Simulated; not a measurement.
# The first electron to leave Nd

Aim: remove one electron from each of the outer sub-shells of Nd ([Xe] 4f(5/2: 4, 7/2: 0) 6s2) in turn, let the ion relax, and find the cheapest removal. The parent's configuration is the lowest that an earlier search found at this level.

Program: a radial shooting solver on a logarithmic mesh, Libxc functionals. Level of theory: Dirac Kohn-Sham, relativistic LDA (MacDonald-Vosko exchange, VWN5 correlation), spin-unpolarised, spherical densities, finite nucleus. These are calculated values, not measurements, unless marked.

5 further runs of the same task are left out: 1 that didn't finish, 4 set aside as unsound or not needed.

### 1 The atom as given

| Quantity | Value |
| --- | --- |
| element | neodymium (Z = 60) |
| charge | 0 |
| electrons | 60 |
| configuration | [Xe] 4f(5/2: 4, 7/2: 0) 6s2 |
| nuclear rms radius | 4.9123 fm |

A shell typed twice in an input gives the lower j, then the higher j.

### 2 The parent, Nd

Input:

```text
Z 60
configuration [Xe] 4f4 4f0 6s2
relativity Dirac
functional lda_x_rel,vwn5
spin unpolarised
j_filling energy
nucleus finite rms 4.9123 fm
c 137.035999084
```

### 3 Remove 4f5/2: [Xe] 4f(5/2: 3, 7/2: 0) 6s2

Changes since step 2:

```diff
@@ -1,3 +1,3 @@
 Z 60
-configuration [Xe] 4f4 4f0 6s2
+configuration [Xe] 4f3 4f0 6s2
 relativity Dirac
```

### 4 Remove 6s1/2: [Xe] 4f(5/2: 4, 7/2: 0) 6s1

Changes since step 3:

```diff
@@ -1,3 +1,3 @@
 Z 60
-configuration [Xe] 4f3 4f0 6s2
+configuration [Xe] 4f4 4f0 6s1
 relativity Dirac
```

### 5 Remove 5p3/2: [Kr] 4d10 4f(5/2: 4, 7/2: 0) 5s2 5p(1/2: 2, 3/2: 3) 6s2

Changes since step 4:

```diff
@@ -1,3 +1,3 @@
 Z 60
-configuration [Xe] 4f4 4f0 6s1
+configuration [Kr] 4d10 4f4 4f0 5s2 5p2 5p3 6s2
 relativity Dirac
```

### 6 Remove 5p1/2: [Kr] 4d10 4f(5/2: 4, 7/2: 0) 5s2 5p(1/2: 1, 3/2: 4) 6s2

Changes since step 5:

```diff
@@ -1,3 +1,3 @@
 Z 60
-configuration [Kr] 4d10 4f4 4f0 5s2 5p2 5p3 6s2
+configuration [Kr] 4d10 4f4 4f0 5s2 5p1 5p4 6s2
 relativity Dirac
```

### 7 Ion rearranged (move 4f5/2 to 6p1/2 after a removal): [Xe] 4f(5/2: 3, 7/2: 0) 6s1 6p(1/2: 1, 3/2: 0)

Changes since step 6:

```diff
@@ -1,3 +1,3 @@
 Z 60
-configuration [Kr] 4d10 4f4 4f0 5s2 5p1 5p4 6s2
+configuration [Xe] 4f3 4f0 6s1 6p1 6p0
 relativity Dirac
```

### 8 Ion rearranged (move 4f5/2 to 5d3/2 after a removal): [Xe] 4f(5/2: 3, 7/2: 0) 5d(3/2: 1, 5/2: 0) 6s1

Changes since step 7:

```diff
@@ -1,3 +1,3 @@
 Z 60
-configuration [Xe] 4f3 4f0 6s1 6p1 6p0
+configuration [Xe] 4f3 4f0 5d1 5d0 6s1
 relativity Dirac
```

Q: Predict the outcome of this session. Wanted: for each run, case; final configuration; Δ-SCF; −ε of the level emptied.

As calculated:

```tsv
case	final configuration	Δ-SCF (eV)	−ε of the level emptied (eV)
remove 6s1/2	[Xe] 4f(5/2: 4, 7/2: 0) 6s1	5.971	3.618
ion rearranged (move 4f5/2 to 5d3/2 after a removal)	[Xe] 4f(5/2: 3, 7/2: 0) 5d(3/2: 1, 5/2: 0) 6s1	8.412	-
remove 4f5/2	[Xe] 4f(5/2: 3, 7/2: 0) 6s2	8.647	2.143
ion rearranged (move 4f5/2 to 6p1/2 after a removal)	[Xe] 4f(5/2: 3, 7/2: 0) 6s1 6p(1/2: 1, 3/2: 0)	11.938	-
remove 5p3/2	[Kr] 4d10 4f(5/2: 4, 7/2: 0) 5s2 5p(1/2: 2, 3/2: 3) 6s2	25.927	21.161
remove 5p1/2	[Kr] 4d10 4f(5/2: 4, 7/2: 0) 5s2 5p(1/2: 1, 3/2: 4) 6s2	29.137	24.200
```

**Reading.** Removal from 6s1/2 costs least (5.971 eV), ahead of 4f5/2 (8.647 eV). The highest eigenvalue of the parent belongs to 4f5/2, so the eigenvalues alone would have pointed elsewhere. NIST lists 5.525 eV (measured), between the same two configurations. Spin polarisation and multiplet splitting are left out, so open shells lie too high by an amount that depends on their filling.

**Sources of the measured values.**

From NIST: ionisation energy of Nd 5.525 ± 0.0006 eV.

Time and hardware: 7 timed runs behind this took 0.11 to 3 s of wall time each (median 0.12 s), on one thread (processor not recorded).
